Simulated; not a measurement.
# C13H17ClOTi: one molecule under many settings, part 2 of 2

Gaussian basis; the settings change from run to run. Earlier steps stand in the parts before.

**8. B2PLYP/x2c-TZVPPall**

Options: coordinates scaled by 1.05, a point charge of 0.50 e beside it, high accuracy.

Contents of in.yaml:

```yaml
crystal:
  periodic: [false, false, false]
  atoms:
    - {symbol: C, position_ang: [-2.226414, -1.655450, 0.925005]}
    - {symbol: O, position_ang: [-1.498665, -0.546029, 0.328770]}
    - {symbol: Ti, position_ang: [0.298656, -0.229510, -0.293641]}
    - {symbol: Cl, position_ang: [0.255401, -2.196122, -1.788040]}
    - {symbol: C, position_ang: [1.372287, 1.677865, -1.511597]}
    - {symbol: C, position_ang: [0.351933, 2.238709, -0.584220]}
    - {symbol: C, position_ang: [-0.977080, 1.828559, -1.078955]}
    - {symbol: C, position_ang: [-0.804502, 0.978354, -2.270089]}
    - {symbol: C, position_ang: [-1.940916, 0.305579, -3.101443]}
    - {symbol: C, position_ang: [0.662018, 0.890838, -2.530410]}
    - {symbol: C, position_ang: [2.016774, -1.794186, 0.730312]}
    - {symbol: C, position_ang: [2.662812, -0.492008, 0.473760]}
    - {symbol: C, position_ang: [2.018958, 0.507899, 1.361889]}
    - {symbol: C, position_ang: [0.955806, -0.162003, 2.141753]}
    - {symbol: C, position_ang: [0.028391, 0.508572, 3.207161]}
    - {symbol: C, position_ang: [0.963255, -1.593965, 1.738784]}
    - {symbol: H, position_ang: [-1.959848, -1.806605, 2.037783]}
    - {symbol: H, position_ang: [-2.000812, -2.638579, 0.367071]}
    - {symbol: H, position_ang: [-3.358177, -1.452790, 0.862723]}
    - {symbol: H, position_ang: [2.494030, 1.811698, -1.433089]}
    - {symbol: H, position_ang: [0.548329, 2.901820, 0.312935]}
    - {symbol: H, position_ang: [-1.964342, 2.037602, -0.564003]}
    - {symbol: H, position_ang: [-2.271117, 0.990125, -3.963480]}
    - {symbol: H, position_ang: [-2.854739, 0.096818, -2.442567]}
    - {symbol: H, position_ang: [-1.585731, -0.688226, -3.545387]}
    - {symbol: H, position_ang: [1.142666, 0.282434, -3.356468]}
    - {symbol: H, position_ang: [2.245600, -2.763826, 0.195661]}
    - {symbol: H, position_ang: [3.505661, -0.300094, -0.258567]}
    - {symbol: H, position_ang: [2.294816, 1.603828, 1.440036]}
    - {symbol: H, position_ang: [-1.062232, 0.182301, 3.080389]}
    - {symbol: H, position_ang: [0.067529, 1.651035, 3.129010]}
    - {symbol: H, position_ang: [0.360703, 0.219962, 4.268179]}
    - {symbol: H, position_ang: [0.258963, -2.394614, 2.120755]}
basis:
  gaussian: {orbitals: x2c-TZVPPall, point_charges: [{charge: 0.50, position_ang: [6.035, 0.751, -0.056]}]}
hamiltonian: {xc: {name: B2PLYP}}
accuracy: high
output: {forces: true}
```

On the command line:

```console
> dft run in.yaml --threads 11 --pin off --events-out ev --progress --plain --max-ram 110592MiB --backend cuda --devices 0, --max-vram 75GiB
```

Output, cut to the lines that bear on the results:

```text
Functional definition: B2PLYP
  name "B2PLYP"
  cite "Grimme, J. Chem. Phys. 124, 034108 (2006) doi:10.1063/1.2148954"
  cite "Becke, Phys. Rev. A 38, 3098 (1988) doi:10.1103/PhysRevA.38.3098"
  cite "Lee, Yang & Parr, Phys. Rev. B 37, 785 (1988) doi:10.1103/PhysRevB.37.785"
[...]
14197 factors; integrals over basis functions are off by at most 1.9e-7 eV
[...]
mean field -51565.42819974 eV, -1894.9945340378 hartree, gradient 1.2e-8 eV, S^2 0.000000; 0 other end points of the search recorded, 0 dependent functions left out
24 core orbitals not correlated: weight in the atoms' cores, before any rotation towards them, 1.000 or more for the frozen orbitals, at most 0.000 for the correlated occupied ones
reference -51565.42824532 eV, -1894.9945357130 hartree; 47, 47 occupied and 707, 707 virtual orbitals, 14197 factors
second order -105.84012111 eV of doubles, -0.00000000 eV of singles
[...]
Atom 23 at    -2.854739     0.096818    -2.442567 Å, force     1.401393     0.344677    -0.917083 eV/Å
Atom 24 at    -1.585731    -0.688226    -3.545387 Å, force    -0.456820     1.488687     0.708319 eV/Å
Atom 25 at     1.142666     0.282434    -3.356468 Å, force    -0.768385     0.938348     1.311418 eV/Å
Atom 26 at     2.245600    -2.763826     0.195661 Å, force    -0.406433     1.541973     0.813946 eV/Å
Atom 27 at     3.505661    -0.300094    -0.258567 Å, force    -1.372767    -0.322314     1.032157 eV/Å
Atom 28 at     2.294816     1.603828     1.440036 Å, force    -0.476055    -1.692811    -0.125941 eV/Å
Atom 29 at    -1.062232     0.182301     3.080389 Å, force     1.647742     0.446966     0.110831 eV/Å
Atom 30 at     0.067529     1.651035     3.129010 Å, force    -0.012523    -1.694044     0.058805 eV/Å
Atom 31 at     0.360703     0.219962     4.268179 Å, force    -0.437037     0.389533    -1.590290 eV/Å
Atom 32 at     0.258963    -2.394614     2.120755 Å, force     1.101280     1.270193    -0.631122 eV/Å
Dipole moment:    -0.317362     0.500065     0.521868 e Å
```

Run time: 44 s. Hardware: 1 × H100 with 11 threads, shared host; peak host memory 34 GiB.

Largest force 1.796 eV/Å, dipole 3.79 D.

**9. B3LYP/6-31G**

Contents of in.yaml:

```yaml
crystal:
  periodic: [false, false, false]
  atoms:
    - {symbol: C, position_ang: [-2.120395, -1.576619, 0.880957]}
    - {symbol: O, position_ang: [-1.427300, -0.520028, 0.313114]}
    - {symbol: Ti, position_ang: [0.284434, -0.218581, -0.279659]}
    - {symbol: Cl, position_ang: [0.243240, -2.091545, -1.702895]}
    - {symbol: C, position_ang: [1.306940, 1.597967, -1.439616]}
    - {symbol: C, position_ang: [0.335174, 2.132103, -0.556400]}
    - {symbol: C, position_ang: [-0.930553, 1.741484, -1.027576]}
    - {symbol: C, position_ang: [-0.766192, 0.931766, -2.161989]}
    - {symbol: C, position_ang: [-1.848492, 0.291028, -2.953755]}
    - {symbol: C, position_ang: [0.630493, 0.848417, -2.409914]}
    - {symbol: C, position_ang: [1.920737, -1.708748, 0.695535]}
    - {symbol: C, position_ang: [2.536011, -0.468579, 0.451200]}
    - {symbol: C, position_ang: [1.922817, 0.483713, 1.297037]}
    - {symbol: C, position_ang: [0.910292, -0.154288, 2.039765]}
    - {symbol: C, position_ang: [0.027039, 0.484354, 3.054439]}
    - {symbol: C, position_ang: [0.917385, -1.518062, 1.655985]}
    - {symbol: H, position_ang: [-1.866522, -1.720576, 1.940746]}
    - {symbol: H, position_ang: [-1.905535, -2.512932, 0.349592]}
    - {symbol: H, position_ang: [-3.198264, -1.383609, 0.821641]}
    - {symbol: H, position_ang: [2.375267, 1.725426, -1.364847]}
    - {symbol: H, position_ang: [0.522219, 2.763638, 0.298033]}
    - {symbol: H, position_ang: [-1.870802, 1.940573, -0.537146]}
    - {symbol: H, position_ang: [-2.162969, 0.942976, -3.774743]}
    - {symbol: H, position_ang: [-2.718799, 0.092208, -2.326255]}
    - {symbol: H, position_ang: [-1.510220, -0.655453, -3.376559]}
    - {symbol: H, position_ang: [1.088253, 0.268985, -3.196636]}
    - {symbol: H, position_ang: [2.138667, -2.632216, 0.186344]}
    - {symbol: H, position_ang: [3.338725, -0.285804, -0.246254]}
    - {symbol: H, position_ang: [2.185539, 1.527456, 1.371463]}
    - {symbol: H, position_ang: [-1.011650, 0.173620, 2.933704]}
    - {symbol: H, position_ang: [0.064313, 1.572414, 2.980009]}
    - {symbol: H, position_ang: [0.343526, 0.209487, 4.064932]}
    - {symbol: H, position_ang: [0.246632, -2.280585, 2.019766]}
basis:
  gaussian: {orbitals: 6-31G}
hamiltonian: {xc: {name: B3LYP}}
output: {forces: true}
```

On the command line:

```console
> dft run in.yaml --threads 11 --pin off --events-out ev --progress --plain --max-ram 110592MiB --backend cpu
```

Output, cut to the lines that bear on the results:

```text
Functional definition: B3LYP
  name "B3LYP"
  cite "Stephens, Devlin, Chabalowski & Frisch, J. Phys. Chem. 98, 11623 (1994) doi:10.1021/j100096a001"
  cite "Becke, Phys. Rev. A 38, 3098 (1988) doi:10.1103/PhysRevA.38.3098"
  cite "Lee, Yang & Parr, Phys. Rev. B 37, 785 (1988) doi:10.1103/PhysRevB.37.785"
  cite "Vosko, Wilk & Nusair, Can. J. Phys. 58, 1200 (1980) doi:10.1139/p80-159"
[...]
2814 factors; integrals over basis functions are off by at most 1.8e-4 eV
[...]
mean field -51441.33442212 eV, -1890.4341718241 hartree, gradient 3.9e-5 eV, S^2 0.000000; 0 other end points of the search recorded, 0 dependent functions left out
[...]
reference -51441.33485949 eV, -1890.4341878971 hartree; 71, 71 occupied and 131, 131 virtual orbitals, 2814 factors
Total energy: -51441.33485949 eV, -1890.4341878971 hartree
[...]
Atom 23 at    -2.718799     0.092208    -2.326255 Å, force    -0.109272    -0.036773     0.030457 eV/Å
Atom 24 at    -1.510220    -0.655453    -3.376559 Å, force    -0.021991    -0.090415    -0.062131 eV/Å
Atom 25 at     1.088253     0.268985    -3.196636 Å, force    -0.006477     0.047920    -0.039741 eV/Å
Atom 26 at     2.138667    -2.632216     0.186344 Å, force     0.043187    -0.006407     0.051107 eV/Å
Atom 27 at     3.338725    -0.285804    -0.246254 Å, force     0.046761    -0.011993     0.044095 eV/Å
Atom 28 at     2.185539     1.527456     1.371463 Å, force     0.037040    -0.019153     0.040433 eV/Å
Atom 29 at    -1.011650     0.173620     2.933704 Å, force    -0.110822     0.003861     0.027597 eV/Å
Atom 30 at     0.064313     1.572414     2.980009 Å, force    -0.021211     0.126056     0.021014 eV/Å
Atom 31 at     0.343526     0.209487     4.064932 Å, force     0.009584    -0.004547     0.138518 eV/Å
Atom 32 at     0.246632    -2.280585     2.019766 Å, force     0.056045    -0.007289     0.051593 eV/Å
Dipole moment:     0.085996     0.522910     0.581839 e Å
```

It took 6 s on 11 threads, shared host; peak memory 1.1 GiB.

Largest force 1.493 eV/Å, dipole 3.78 D.

**10. BLYP/def2-TZVPD**

in.yaml, as its differences from that of step 9:

```diff
@@ -37,4 +37,4 @@
 basis:
-  gaussian: {orbitals: 6-31G}
-hamiltonian: {xc: {name: B3LYP}}
+  gaussian: {orbitals: def2-TZVPD}
+hamiltonian: {xc: {name: BLYP}}
 output: {forces: true}
```

On the command line:

```console
> dft run in.yaml --threads 11 --pin off --events-out ev --progress --plain --max-ram 110592MiB --backend cuda --devices 0, --max-vram 75GiB
```

Output, cut to the lines that bear on the results:

```text
Functional definition: BLYP
  name "BLYP"
  cite "Becke, Phys. Rev. A 38, 3098 (1988) doi:10.1103/PhysRevA.38.3098"
  cite "Lee, Yang & Parr, Phys. Rev. B 37, 785 (1988) doi:10.1103/PhysRevB.37.785"
[...]
4019 factors; their error is unknown
[...]
mean field -51446.61512057 eV, -1890.6282339126 hartree, gradient 3.0e-5 eV, S^2 0.000000; 0 other end points of the search recorded, 0 dependent functions left out
[...]
reference -51446.61574412 eV, -1890.6282568279 hartree; 71, 71 occupied and 697, 697 virtual orbitals, 4019 factors
Total energy: -51446.61574412 eV, -1890.6282568279 hartree
Atom 0 at    -2.120395    -1.576619     0.880957 Å, force    -0.424003    -0.429032     0.291251 eV/Å
Atom 1 at    -1.427300    -0.520028     0.313114 Å, force    -0.375817     0.351992    -0.069129 eV/Å
Atom 2 at     0.284434    -0.218581    -0.279659 Å, force     0.278401    -0.082179    -0.138436 eV/Å
[...]
Atom 23 at    -2.718799     0.092208    -2.326255 Å, force    -0.189824    -0.033899     0.060144 eV/Å
Atom 24 at    -1.510220    -0.655453    -3.376559 Å, force     0.006212    -0.147789    -0.110618 eV/Å
Atom 25 at     1.088253     0.268985    -3.196636 Å, force     0.075968    -0.055464    -0.135286 eV/Å
Atom 26 at     2.138667    -2.632216     0.186344 Å, force     0.060937    -0.140733    -0.044020 eV/Å
Atom 27 at     3.338725    -0.285804    -0.246254 Å, force     0.146580     0.021924    -0.089697 eV/Å
Atom 28 at     2.185539     1.527456     1.371463 Å, force     0.061776     0.142735     0.036234 eV/Å
Atom 29 at    -1.011650     0.173620     2.933704 Å, force    -0.180010    -0.025069     0.048604 eV/Å
Atom 30 at     0.064313     1.572414     2.980009 Å, force    -0.012112     0.196272     0.030220 eV/Å
Atom 31 at     0.343526     0.209487     4.064932 Å, force     0.027967    -0.032007     0.211791 eV/Å
Atom 32 at     0.246632    -2.280585     2.019766 Å, force    -0.068887    -0.124290     0.078311 eV/Å
Dipole moment:     0.084875     0.483682     0.491382 e Å
```

Wall time 6 s (1 × H100 with 11 threads, shared host); peak host memory 1.3 GiB.

Largest force 0.670 eV/Å, dipole 3.34 D.

**11. The runs in one table**

```
              level  charge  multiplicity               geometry  functions  energy (eV)   time
    PBE0/def2-mTZVP       0             1                 shaken        377   -51389.593  2.2 s
rPW86-PBE/def2-SVPD      -1             2                 shaken        480   -51476.818  4.5 s
   BHLYP/cc-pVTZ-DK       1             2                 scaled        760   -51596.621   14 s
         BLYP/6-31G       0             1  relaxed, point charge        202   -51433.804  3.6 s
       B3LYP/STO-3G       0             1                relaxed        114   -50880.289  2.8 s
 revPBE0/cc-pVTZ-DK       0             1                 shaken        760   -51604.638  3.9 s
B2PLYP/x2c-TZVPPall       0             1   scaled, point charge        778   -51594.005   44 s
        B3LYP/6-31G       0             1                relaxed        202   -51441.335    6 s
    BLYP/def2-TZVPD       0             1                relaxed        768   -51446.616    6 s
```

**12. What came out**

What follows sums up all 2 parts.

| quantity | value |
| --- | --- |
| runs | 9 |
| quickest | PBE0/def2-mTZVP, 2.2 s |
| slowest | B2PLYP/x2c-TZVPPall, 44 s |
| spread of total energies, same state and geometry | 566.3 eV |
| dipole, same state and geometry | 3.34 to 3.78 D |

In words: B2PLYP/x2c-TZVPPall took 20 times as long as PBE0/def2-mTZVP. The jobs differ in tasks and options as well as level. The totals spread over 566 eV; they can't be compared across methods or bases. At the PBE0-D4/def2-TZVP geometry and in the same state, runs without warnings or point charges leave forces up to 4.41 eV/Å (B3LYP/STO-3G). At that geometry and state the dipole changes by 13 % between the lowest and highest value.

Hardware used for the timed runs behind this: 11 threads (processor not recorded), plus one NVIDIA H100 GPU for 6 of the runs. The program was a development build.
